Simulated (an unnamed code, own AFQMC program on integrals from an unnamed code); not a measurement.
# Se2+ (quartet): AFQMC on the coupled-cluster ladder at distance Se1–Se2 = 1.833 Å, cc-pVDZ

How near does AFQMC come to the top of the ladder for Se2+ (quartet)?

Program: unnamed code, Gaussian basis, and an in-house AFQMC program on its integrals; all values are calculated. Level of theory: cc-pVDZ, frozen cores. These are calculated values, not measurements.

The runs, in order: PBE (unrestricted); r2SCAN (unrestricted); PBE0 (unrestricted); B3LYP (unrestricted); wB97M-V (unrestricted); B2PLYP (unrestricted); CCSD(T) on UHF; CCSDT(Q) on UHF; Phaseless AFQMC, CISD trial on UHF; Phaseless AFQMC, single-determinant trial on UHF; Free-projection AFQMC, CISD trial on UHF; Phaseless AFQMC, single-determinant trial on UHF.

8 further runs of the same task are left out: 8 that didn't finish. Runs told in other sessions of the task aren't counted.

## Step 1: The system

The geometry derives from a PBE0/def2-TZVP stationary point (not a proven minimum). One bond is set to the value named and the two fragments are kept rigid. No spin-orbit coupling is included. The filled d shell of Se may be among the frozen orbitals whatever the setting's name suggests.

2 atoms, charge 1, spin multiplicity 4.

Atoms are counted from 1 here; the program's logs count them from 0.

Bond lengths: Se1–Se2 1.833 Å.

## Step 2: PBE (unrestricted)

Contents of in.yaml:

```yaml
crystal:
  periodic: [false, false, false]
  atoms:
    - {symbol: Se, position_ang: [0.000000, 0.000000, 0.000000]}
    - {symbol: Se, position_ang: [0.000000, 0.000000, 1.833000]}
basis:
  gaussian: {orbitals: cc-pVDZ}
total_charge: 1
magnetization: {spin_polarized: true, initial_magnetization: 3}
hamiltonian: {xc: {name: PBE}}
output: {orbitals: {seedname: orbitals}}
```

On the command line:

```sh
> dft run in.yaml --threads 1 --pin off --events-out ev --progress --plain --max-ram 1382MiB
```

Log:

```text
Functional definition: PBE
  name "PBE"
  cite "Perdew, Burke & Ernzerhof, Phys. Rev. Lett. 77, 3865 (1996) doi:10.1103/PhysRevLett.77.3865"
  parent pbe
  parameter kappa = 0.804
  parameter beta = 0.06672455060314922
  exchange = pbe_x(kappa = kappa, mu = beta*pi^2/3)
  correlation = pbe_c(beta = beta)
656 factors; integrals over basis functions are off by at most 9.7e-4 eV
mean field evaluation 1: about -130662.1158 eV, gradient 1.5e1 eV
mean field evaluation 2: about -130661.4298 eV, gradient 1.9e1 eV
mean field evaluation 4: about -130663.7717 eV, gradient 7.0e-1 eV
mean field evaluation 8: about -130663.7737 eV, gradient 2.0e-3 eV
mean field evaluation 16: about -130663.7737 eV, gradient 4.8e-6 eV
mean field evaluation 32: about -130663.6170 eV, gradient 1.4e-5 eV
mean field -130663.77372093 eV, -4801.8051171574 hartree, gradient 6.0e-7 eV, S^2 3.753289; 7 other end points of the search recorded, 0 dependent functions left out
reference -130663.77374382 eV, -4801.8051179986 hartree; 35, 32 occupied and 19, 22 virtual orbitals, 656 factors
Total energy: -130663.77374382 eV, -4801.8051179986 hartree
```

Run time: 2.8 s. Hardware: 1 thread of Intel Xeon 6975P-C (Granite Rapids), shared host.

From the report: ⟨S²⟩ of the determinant 3.753 (pure quartet: 3.75).

## Step 3: r2SCAN (unrestricted)

in.yaml: that of step 2 with these lines changed.

```diff
@@ -9,3 +9,2 @@
 magnetization: {spin_polarized: true, initial_magnetization: 3}
-hamiltonian: {xc: {name: PBE}}
-output: {orbitals: {seedname: orbitals}}
+hamiltonian: {xc: {name: r2SCAN}}
```

Same command.

Log:

```text
Functional definition: r2SCAN
  name "r2SCAN"
  cite "Furness, Kaplan, Ning, Perdew & Sun, J. Phys. Chem. Lett. 11, 8208 (2020) doi:10.1021/acs.jpclett.0c02405"
  cite "Furness, Kaplan, Ning, Perdew & Sun, J. Phys. Chem. Lett. 11, 9248 (2020) doi:10.1021/acs.jpclett.0c03077"
  parent r2scan
  parameter k0 = 0.174
  parameter k1 = 0.065
  parameter a1 = 4.9479
  exchange = r2scan_x(k0 = k0, k1 = k1, a1 = a1)
  correlation = r2scan_c
656 factors; integrals over basis functions are off by at most 9.7e-4 eV
mean field evaluation 1: about -130681.2401 eV, gradient 1.4e1 eV
mean field evaluation 2: about -130680.9446 eV, gradient 1.6e1 eV
mean field evaluation 4: about -130682.6945 eV, gradient 1.1e0 eV
mean field evaluation 8: about -130682.7003 eV, gradient 4.8e-3 eV
mean field evaluation 16: about -130682.7003 eV, gradient 4.1e-5 eV
mean field evaluation 32: about -130682.4379 eV, gradient 1.1e-6 eV
mean field evaluation 64: about -130682.6694 eV, gradient 1.3e0 eV
mean field -130682.70030812 eV, -4802.5006564076 hartree, gradient 1.4e-6 eV, S^2 3.757836; 8 other end points of the search recorded, 0 dependent functions left out
reference -130682.70031510 eV, -4802.5006566643 hartree; 35, 32 occupied and 19, 22 virtual orbitals, 656 factors
Total energy: -130682.70031510 eV, -4802.5006566643 hartree
```

It took 7.5 s on 1 thread of Intel Xeon 6975P-C (Granite Rapids), shared host.

From the report: ⟨S²⟩ of the determinant 3.758 (pure quartet: 3.75).

## Step 4: PBE0 (unrestricted)

in.yaml: that of step 3 with these lines changed.

```diff
@@ -9,2 +9,3 @@
 magnetization: {spin_polarized: true, initial_magnetization: 3}
-hamiltonian: {xc: {name: r2SCAN}}
+hamiltonian: {xc: {name: PBE0}}
+output: {orbitals: {seedname: orbitals}}
```

The command is unchanged.

Log:

```text
Functional definition: PBE0
  name "PBE0"
  cite "Adamo & Barone, J. Chem. Phys. 110, 6158 (1999) doi:10.1063/1.478522"
  cite "Perdew, Burke & Ernzerhof, Phys. Rev. Lett. 77, 3865 (1996) doi:10.1103/PhysRevLett.77.3865"
  parent pbe
  parameter a = 0.25
  parameter kappa = 0.804
  parameter beta = 0.06672455060314922
  exchange = (1 - a)*pbe_x(kappa = kappa, mu = beta*pi^2/3) + a*exact_x
  correlation = pbe_c(beta = beta)
656 factors; integrals over basis functions are off by at most 9.7e-4 eV
mean field evaluation 1: about -130666.8315 eV, gradient 1.2e1 eV
mean field evaluation 2: about -130667.2213 eV, gradient 8.9e0 eV
mean field evaluation 4: about -130667.6747 eV, gradient 9.5e-2 eV
mean field evaluation 8: about -130667.6760 eV, gradient 6.8e-3 eV
mean field evaluation 16: about -130667.7005 eV, gradient 6.1e-1 eV
mean field evaluation 32: about -130666.8315 eV, gradient 1.2e1 eV
mean field -130668.01383288 eV, -4801.9609383976 hartree, gradient 1.4e-5 eV, S^2 3.756556; 5 other end points of the search recorded, 0 dependent functions left out
reference -130668.01384998 eV, -4801.9609390259 hartree; 35, 32 occupied and 19, 22 virtual orbitals, 656 factors
Total energy: -130668.01384998 eV, -4801.9609390259 hartree
```

It took 4.2 s on 1 thread of Intel Xeon 6975P-C (Granite Rapids), shared host.

From the report: ⟨S²⟩ of the determinant 3.757 (pure quartet: 3.75).

## Step 5: B3LYP (unrestricted)

in.yaml: that of step 4 with these lines changed.

```diff
@@ -9,3 +9,2 @@
 magnetization: {spin_polarized: true, initial_magnetization: 3}
-hamiltonian: {xc: {name: PBE0}}
-output: {orbitals: {seedname: orbitals}}
+hamiltonian: {xc: {name: B3LYP}}
```

Launched as before.

Log:

```text
Functional definition: B3LYP
  name "B3LYP"
  cite "Stephens, Devlin, Chabalowski & Frisch, J. Phys. Chem. 98, 11623 (1994) doi:10.1021/j100096a001"
  cite "Becke, Phys. Rev. A 38, 3098 (1988) doi:10.1103/PhysRevA.38.3098"
  cite "Lee, Yang & Parr, Phys. Rev. B 37, 785 (1988) doi:10.1103/PhysRevB.37.785"
  cite "Vosko, Wilk & Nusair, Can. J. Phys. 58, 1200 (1980) doi:10.1139/p80-159"
  parameter a0 = 0.2
  parameter ax = 0.72
  parameter ac = 0.81
  exchange = (1 - a0 - ax)*slater_x + ax*b88_x + a0*exact_x
  correlation = (1 - ac)*vwn_rpa_c + ac*lyp_c
656 factors; integrals over basis functions are off by at most 9.7e-4 eV
mean field evaluation 1: about -130683.8027 eV, gradient 1.2e1 eV
mean field evaluation 2: about -130684.1396 eV, gradient 1.1e1 eV
mean field evaluation 4: about -130684.7945 eV, gradient 1.1e-1 eV
mean field evaluation 8: about -130684.7966 eV, gradient 6.9e-3 eV
mean field evaluation 16: about -130684.8255 eV, gradient 6.2e-1 eV
mean field evaluation 32: about -130683.8027 eV, gradient 1.2e1 eV
mean field evaluation 64: about -130684.8700 eV, gradient 3.7e0 eV
mean field -130685.11306093 eV, -4802.5893234381 hartree, gradient 6.2e-6 eV, S^2 3.754595; 7 other end points of the search recorded, 0 dependent functions left out
reference -130685.11322555 eV, -4802.5893294876 hartree; 35, 32 occupied and 19, 22 virtual orbitals, 656 factors
Total energy: -130685.11322555 eV, -4802.5893294876 hartree
```

Wall time 4.9 s (1 thread of Intel Xeon 6975P-C (Granite Rapids), shared host).

From the report: ⟨S²⟩ of the determinant 3.755 (pure quartet: 3.75).

## Step 6: wB97M-V (unrestricted)

in.yaml: that of step 5 with these lines changed.

```diff
@@ -9,2 +9,3 @@
 magnetization: {spin_polarized: true, initial_magnetization: 3}
-hamiltonian: {xc: {name: B3LYP}}
+hamiltonian: {xc: {name: wB97M-V}}
+output: {orbitals: {seedname: orbitals}}
```

The command is unchanged.

Log:

```text
Functional definition: wB97M-V
  name "wB97M-V"
  cite "Mardirossian & Head-Gordon, J. Chem. Phys. 144, 214110 (2016) doi:10.1063/1.4952647"
  cite "Becke, J. Chem. Phys. 107, 8554 (1997) doi:10.1063/1.475007"
  cite "Vydrov & Van Voorhis, J. Chem. Phys. 133, 244103 (2010) doi:10.1063/1.3521275"
  # Of w^i u^j: cxij and so on, Table III.
  parameter omega = 0.3/bohr
  parameter cx = 0.15
  parameter cx01 = 1.007
  parameter cx10 = 0.259
  parameter css00 = 0.443
  parameter css04 = -1.437
  parameter css10 = -4.535
  parameter css20 = -3.390
  parameter css43 = 4.278
  parameter cos00 = 1.000
  parameter cos10 = 1.358
  parameter cos20 = 2.924
  parameter cos21 = -8.812
  parameter cos60 = -1.390
  parameter cos61 = 9.142
  parameter b = 6.0
  parameter c = 0.01
  gx(w, u) = 1 - cx + cx01*u + cx10*w
  gss(w, u) = css00 + css04*u^4 + css10*w + css20*w^2 + css43*w^4*u^3
  gos(w, u) = cos00 + cos10*w + (cos20 + cos21*u)*w^2 + (cos60 + cos61*u)*w^6
  exchange = spin_sum(e_x_unif_sr(omega)*gx(b97_w, b97_u_x)) + cx*exact_x_sr(omega) + exact_x_lr(omega)
  correlation = spin_sum(e_c_pw_mod_same_spin*gss(b97_w, b97_u_same))
      + integral(e_c_pw_mod_opposite_spin*gos(b97_w_opposite, b97_u_opposite)) + vv10(b, c)
656 factors; integrals over basis functions are off by at most 9.7e-4 eV
131 factors; integrals over basis functions are off by at most 7.4e-6 eV
mean field evaluation 1: about -130675.4050 eV, gradient 6.9e0 eV
mean field evaluation 2: about -130675.6850 eV, gradient 2.7e0 eV
mean field evaluation 4: about -130675.7292 eV, gradient 6.8e-2 eV
mean field evaluation 8: about -130675.7276 eV, gradient 2.9e-3 eV
mean field evaluation 16: about -130676.1043 eV, gradient 3.2e0 eV
mean field evaluation 32: about -130675.7273 eV, gradient 1.7e-1 eV
mean field -130676.20555428 eV, -4802.2619786062 hartree, gradient 8.8e-7 eV, S^2 3.755599; 3 other end points of the search recorded, 0 dependent functions left out
reference -130676.20557963 eV, -4802.2619795380 hartree; 35, 32 occupied and 19, 22 virtual orbitals, 656 factors
Total energy: -130676.20557963 eV, -4802.2619795380 hartree
```

Run time: 9.5 s. Hardware: 1 thread of Intel Xeon 6975P-C (Granite Rapids), shared host; peak memory 0.29 GiB.

From the report: ⟨S²⟩ of the determinant 3.756 (pure quartet: 3.75).

## Step 7: B2PLYP (unrestricted)

in.yaml: that of step 6 with these lines changed.

```diff
@@ -9,3 +9,3 @@
 magnetization: {spin_polarized: true, initial_magnetization: 3}
-hamiltonian: {xc: {name: wB97M-V}}
-output: {orbitals: {seedname: orbitals}}
+hamiltonian: {xc: {name: B2PLYP}}
+correlation: {electrons: outside_noble_gas}
```

Launched as before.

Log:

```text
Functional definition: B2PLYP
  name "B2PLYP"
  cite "Grimme, J. Chem. Phys. 124, 034108 (2006) doi:10.1063/1.2148954"
  cite "Becke, Phys. Rev. A 38, 3098 (1988) doi:10.1103/PhysRevA.38.3098"
  cite "Lee, Yang & Parr, Phys. Rev. B 37, 785 (1988) doi:10.1103/PhysRevB.37.785"
  parameter a = 0.53
  parameter c = 0.27
  exchange = (1 - a)*b88_x + a*exact_x
  correlation = (1 - c)*lyp_c + c*(mp2_os + mp2_ss)
656 factors; integrals over basis functions are off by at most 9.7e-4 eV
mean field evaluation 1: about -130657.7247 eV, gradient 8.8e0 eV
mean field evaluation 2: about -130657.7288 eV, gradient 8.8e0 eV
mean field evaluation 4: about -130658.2246 eV, gradient 6.2e-1 eV
mean field evaluation 8: about -130658.2289 eV, gradient 1.2e-2 eV
mean field evaluation 16: about -130658.2728 eV, gradient 6.4e-1 eV
mean field evaluation 32: about -130658.2289 eV, gradient 2.6e-6 eV
mean field -130658.77959354 eV, -4801.6215863611 hartree, gradient 1.4e-6 eV, S^2 3.761113; 4 other end points of the search recorded, 0 dependent functions left out
28 core orbitals not correlated: weight in the atoms' cores, before any rotation towards them, 0.999 or more for the frozen orbitals, at most 0.001 for the correlated occupied ones
reference -130658.77969770 eV, -4801.6215901885 hartree; 7, 4 occupied and 19, 22 virtual orbitals, 656 factors
second order -5.29396723 eV of doubles, -0.00000000 eV of singles
Total energy: -130660.20906885 eV, -4801.6741186095 hartree
```

Wall time 3.7 s (1 thread of Intel Xeon 6975P-C (Granite Rapids), shared host).

From the report: ⟨S²⟩ of the determinant 3.761 (pure quartet: 3.75).

## Step 8: CCSD(T) on UHF

in.yaml: that of step 7 with these lines changed.

```diff
@@ -9,3 +9,2 @@
 magnetization: {spin_polarized: true, initial_magnetization: 3}
-hamiltonian: {xc: {name: B2PLYP}}
-correlation: {electrons: outside_noble_gas}
+correlation: {method: ccsd_t, electrons: outside_noble_gas, hamiltonian_folder: ham}
```

The command is unchanged.

Log:

```text
Functional definition: HF
  name "HF"
  cite "Fock, Z. Phys. 61, 126 (1930) doi:10.1007/BF01340294"
  parent pbe
  exchange = exact_x
  correlation = 0
656 factors; integrals over basis functions are off by at most 9.7e-4 eV
mean field evaluation 1: about -130590.6104 eV, gradient 7.0e0 eV
mean field evaluation 2: about -130590.6154 eV, gradient 7.0e0 eV
mean field evaluation 4: about -130591.0774 eV, gradient 8.5e-1 eV
mean field evaluation 8: about -130591.0874 eV, gradient 2.3e-3 eV
mean field evaluation 16: about -130591.0874 eV, gradient 6.3e-5 eV
mean field evaluation 32: about -130591.9633 eV, gradient 9.2e-4 eV
mean field evaluation 64: about -130591.0805 eV, gradient 3.1e-1 eV
mean field evaluation 96: about -130591.8142 eV, gradient 1.3e0 eV
mean field evaluation 128: about -130591.9067 eV, gradient 2.2e0 eV
mean field -130591.96316190 eV, -4799.1661277879 hartree, gradient 1.2e-6 eV, S^2 3.777413; 11 other end points of the search recorded, 0 dependent functions left out
determinant -130591.96316190 eV, -4799.1661277879 hartree, with singles and doubles -130596.91268822 eV, -4799.3480195255 hartree
determinant -130591.08741795 eV, -4799.1339447912 hartree, with singles and doubles -130596.57579415 eV, -4799.3356388965 hartree
determinant -130591.96316190 eV, -4799.1661277879 hartree, with singles and doubles -130596.91272312 eV, -4799.3480208079 hartree
determinant -130591.08741795 eV, -4799.1339447912 hartree, with singles and doubles -130596.57583977 eV, -4799.3356405732 hartree
28 core orbitals not correlated: weight in the atoms' cores, before any rotation towards them, 0.999 or more for the frozen orbitals, at most 0.001 for the correlated occupied ones
reference -130591.96316190 eV, -4799.1661277879 hartree; 7, 4 occupied and 19, 22 virtual orbitals, 656 factors
second order -4.24421941 eV of doubles, -0.00000000 eV of singles
cycle   1  -4.94956475 eV  change   -3.5e-6 eV  update   2.3e-6
perturbative correction -0.11654571 eV, -0.0042829760 hartree
Total energy: -130597.02927237 eV, -4799.3523039137 hartree
```

Run time: 5.5 s. Hardware: 1 thread of Intel Xeon 6975P-C (Granite Rapids), shared host.

From the report: ⟨S²⟩ of the determinant 3.777 (pure quartet: 3.75); correlation -5.0661 eV; T1 0.011; largest double amplitude 0.04.

This run also writes the integrals to the folder ham.

## Step 9: CCSDT(Q) on UHF

in.yaml: that of step 8 with these lines changed.

```diff
@@ -9,2 +9,2 @@
 magnetization: {spin_polarized: true, initial_magnetization: 3}
-correlation: {method: ccsd_t, electrons: outside_noble_gas, hamiltonian_folder: ham}
+correlation: {method: ccsdt_q, electrons: outside_noble_gas}
```

The command is unchanged.

Log:

```text
Functional definition: HF
  name "HF"
  cite "Fock, Z. Phys. 61, 126 (1930) doi:10.1007/BF01340294"
  parent pbe
  exchange = exact_x
  correlation = 0
1074 factors; integrals over basis functions are off by at most 1.2e-7 eV
mean field evaluation 1: about -130590.3686 eV, gradient 7.0e0 eV
mean field evaluation 2: about -130590.6188 eV, gradient 7.0e0 eV
mean field evaluation 4: about -130591.0748 eV, gradient 7.7e-1 eV
mean field evaluation 8: about -130591.0877 eV, gradient 1.2e-2 eV
mean field evaluation 16: about -130591.0877 eV, gradient 8.9e-5 eV
mean field evaluation 32: about -130590.8275 eV, gradient 2.0e-1 eV
mean field evaluation 64: about -130590.3686 eV, gradient 7.0e0 eV
mean field evaluation 96: about -130591.0825 eV, gradient 5.9e-1 eV
mean field evaluation 128: about -130591.9634 eV, gradient 5.3e-6 eV
mean field evaluation 160: about -130591.9634 eV, gradient 7.5e-2 eV
mean field -130591.96343880 eV, -4799.1661379637 hartree, gradient 8.7e-7 eV, S^2 3.777413; 10 other end points of the search recorded, 0 dependent functions left out
determinant -130591.96343880 eV, -4799.1661379637 hartree, with singles and doubles -130596.91296244 eV, -4799.3480296026 hartree
determinant -130591.08769964 eV, -4799.1339551433 hartree, with singles and doubles -130596.57606607 eV, -4799.3356488896 hartree
determinant -130591.96343880 eV, -4799.1661379637 hartree, with singles and doubles -130596.91299715 eV, -4799.3480308783 hartree
determinant -130591.08769964 eV, -4799.1339551433 hartree, with singles and doubles -130596.57611158 eV, -4799.3356505621 hartree
28 core orbitals not correlated: weight in the atoms' cores, before any rotation towards them, 0.999 or more for the frozen orbitals, at most 0.001 for the correlated occupied ones
reference -130591.96343880 eV, -4799.1661379637 hartree; 7, 4 occupied and 19, 22 virtual orbitals, 1074 factors
second order -4.24421310 eV of doubles, -0.00000000 eV of singles
cycle   1  -4.76157984 eV  change   -5.2e-1 eV  update   6.2e-2
cycle   2  -5.05044337 eV  change   -2.9e-1 eV  update   2.4e-2
cycle   3  -5.08282139 eV  change   -3.2e-2 eV  update   8.1e-3
cycle   4  -5.08203843 eV  change    7.8e-4 eV  update   2.9e-3
cycle   5  -5.08286217 eV  change   -8.2e-4 eV  update   1.2e-3
cycle   6  -5.08276542 eV  change    9.7e-5 eV  update   7.5e-4
cycle   7  -5.08308690 eV  change   -3.2e-4 eV  update   3.4e-4
cycle   8  -5.08314837 eV  change   -6.1e-5 eV  update   1.4e-4
cycle   9  -5.08305564 eV  change    9.3e-5 eV  update   5.1e-5
cycle  10  -5.08306745 eV  change   -1.2e-5 eV  update   1.7e-5
cycle  11  -5.08308256 eV  change   -1.5e-5 eV  update   6.9e-6
cycle  12  -5.08308134 eV  change    1.2e-6 eV  update   2.7e-6
cycle  13  -5.08307954 eV  change    1.8e-6 eV  update   1.2e-6
cycle  14  -5.08307785 eV  change    1.7e-6 eV  update   5.1e-7
cycle  15  -5.08307796 eV  change   -1.1e-7 eV  update   1.9e-7
perturbative correction -0.00780172 eV, -0.0002867080 hartree
Total energy: -130597.05431848 eV, -4799.3532243415 hartree
```

It took 10 s on 1 thread of Intel Xeon 6975P-C (Granite Rapids), shared host.

From the report: ⟨S²⟩ of the determinant 3.777 (pure quartet: 3.75); correlation -5.0909 eV; T1 0.011; largest double amplitude 0.05.

## Step 10: Phaseless AFQMC, CISD trial on UHF

It reads the integrals that the CCSD(T) run on this determinant wrote.

On the command line:

```sh
> afqmc ham --method phaseless --trial cisd --walkers 60 --populations 1 --least-time 40 --time-step 0.005 --steps-per-block 50 --equilibration-blocks 28 --max-blocks 300 --target-error 0.0004 --factor-cut 1e-05 --start spin_pure --seed 5602 --release-times 0.24,0.51,0.99,1.62,2.4 --release-step 0.03 --release-every 4 --taylor-order 6
```

Log:

```text
orbitals 26  electrons 7 4  factors 199 of 656
reference energy -4799.16612779 Eh
CCSD correlation -0.18189311 Eh in 9 cycles, weight of the determinant in the CISD state 0.9049
energy of the start -4799.347345 Eh
 block  time / (1/Eh)  mean weight  energy / Eh
     1     0.250  0.9989  -4799.345552
     2     0.500  1.0011  -4799.347021
     3     0.750  1.0014  -4799.349298
     4     1.000  1.0001  -4799.348924
     5     1.250  1.0005  -4799.348944
     6     1.500  0.9997  -4799.351083
     7     1.750  0.9991  -4799.354052
     8     2.000  0.9979  -4799.355479
     9     2.250  1.0001  -4799.358775
    10     2.500  0.9981  -4799.358704
    13     3.250  1.0015  -4799.352176
    17     4.250  0.9997  -4799.351784
    21     5.250  1.0001  -4799.350839
    25     6.250  0.9988  -4799.349168
    29     7.250  1.0002  -4799.351554
    33     8.250  1.0013  -4799.349053
    37     9.250  1.0002  -4799.351360
    41    10.250  0.9993  -4799.355225
    45    11.250  1.0004  -4799.350026
    49    12.250  1.0018  -4799.350559
    53    13.250  1.0001  -4799.352952
    57    14.250  0.9990  -4799.353964
    61    15.250  1.0007  -4799.350766
    65    16.250  0.9992  -4799.351719
    69    17.250  1.0010  -4799.353096
    73    18.250  0.9999  -4799.356334
    77    19.250  0.9978  -4799.351033
    81    20.250  0.9997  -4799.349011
    85    21.250  1.0001  -4799.355699
    89    22.250  0.9985  -4799.353521
    93    23.250  1.0011  -4799.350128
    97    24.250  1.0026  -4799.354650
   101    25.250  1.0003  -4799.354179
   105    26.250  0.9907  -4799.351684
   109    27.250  1.0002  -4799.356649
   113    28.250  1.0000  -4799.354159
   117    29.250  1.0003  -4799.350621
   121    30.250  0.9990  -4799.354928
   125    31.250  0.9994  -4799.351768
   129    32.250  1.0011  -4799.356932
   133    33.250  1.0004  -4799.351771
   137    34.250  0.9993  -4799.352135
   141    35.250  1.0000  -4799.350795
   145    36.250  1.0008  -4799.352017
   149    37.250  1.0006  -4799.354160
   153    38.250  1.0007  -4799.353555
   157    39.250  1.0003  -4799.350485
   161    40.250  0.9997  -4799.353177
   165    41.250  1.0005  -4799.351184
   169    42.250  1.0012  -4799.350756
   173    43.250  1.0004  -4799.353285
   177    44.250  1.0004  -4799.353426
   181    45.250  1.0035  -4799.352340
   185    46.250  0.9998  -4799.352913
blocks merged  error / Eh  count
     1  0.000140  160
     2  0.000166  80
     4  0.000193  40
     8  0.000236  20
    16  0.000156  10
released: time / (1/Eh)  energy / Eh  error  mean overlap
  0.24  -4799.352551  0.000234  0.9947
  0.51  -4799.352688  0.000280  1.0001
  0.99  -4799.353004  0.000333  0.9952
  1.62  -4799.353160  0.000292  0.9934
  2.40  -4799.353040  0.000361  0.9821
energy -4799.352393 +/- 0.000236 Eh
```

Energy -130597.0317 ± 0.0064 eV. Caveats: constraint bias not in the error.

(Part 1 of 2 ends here.)
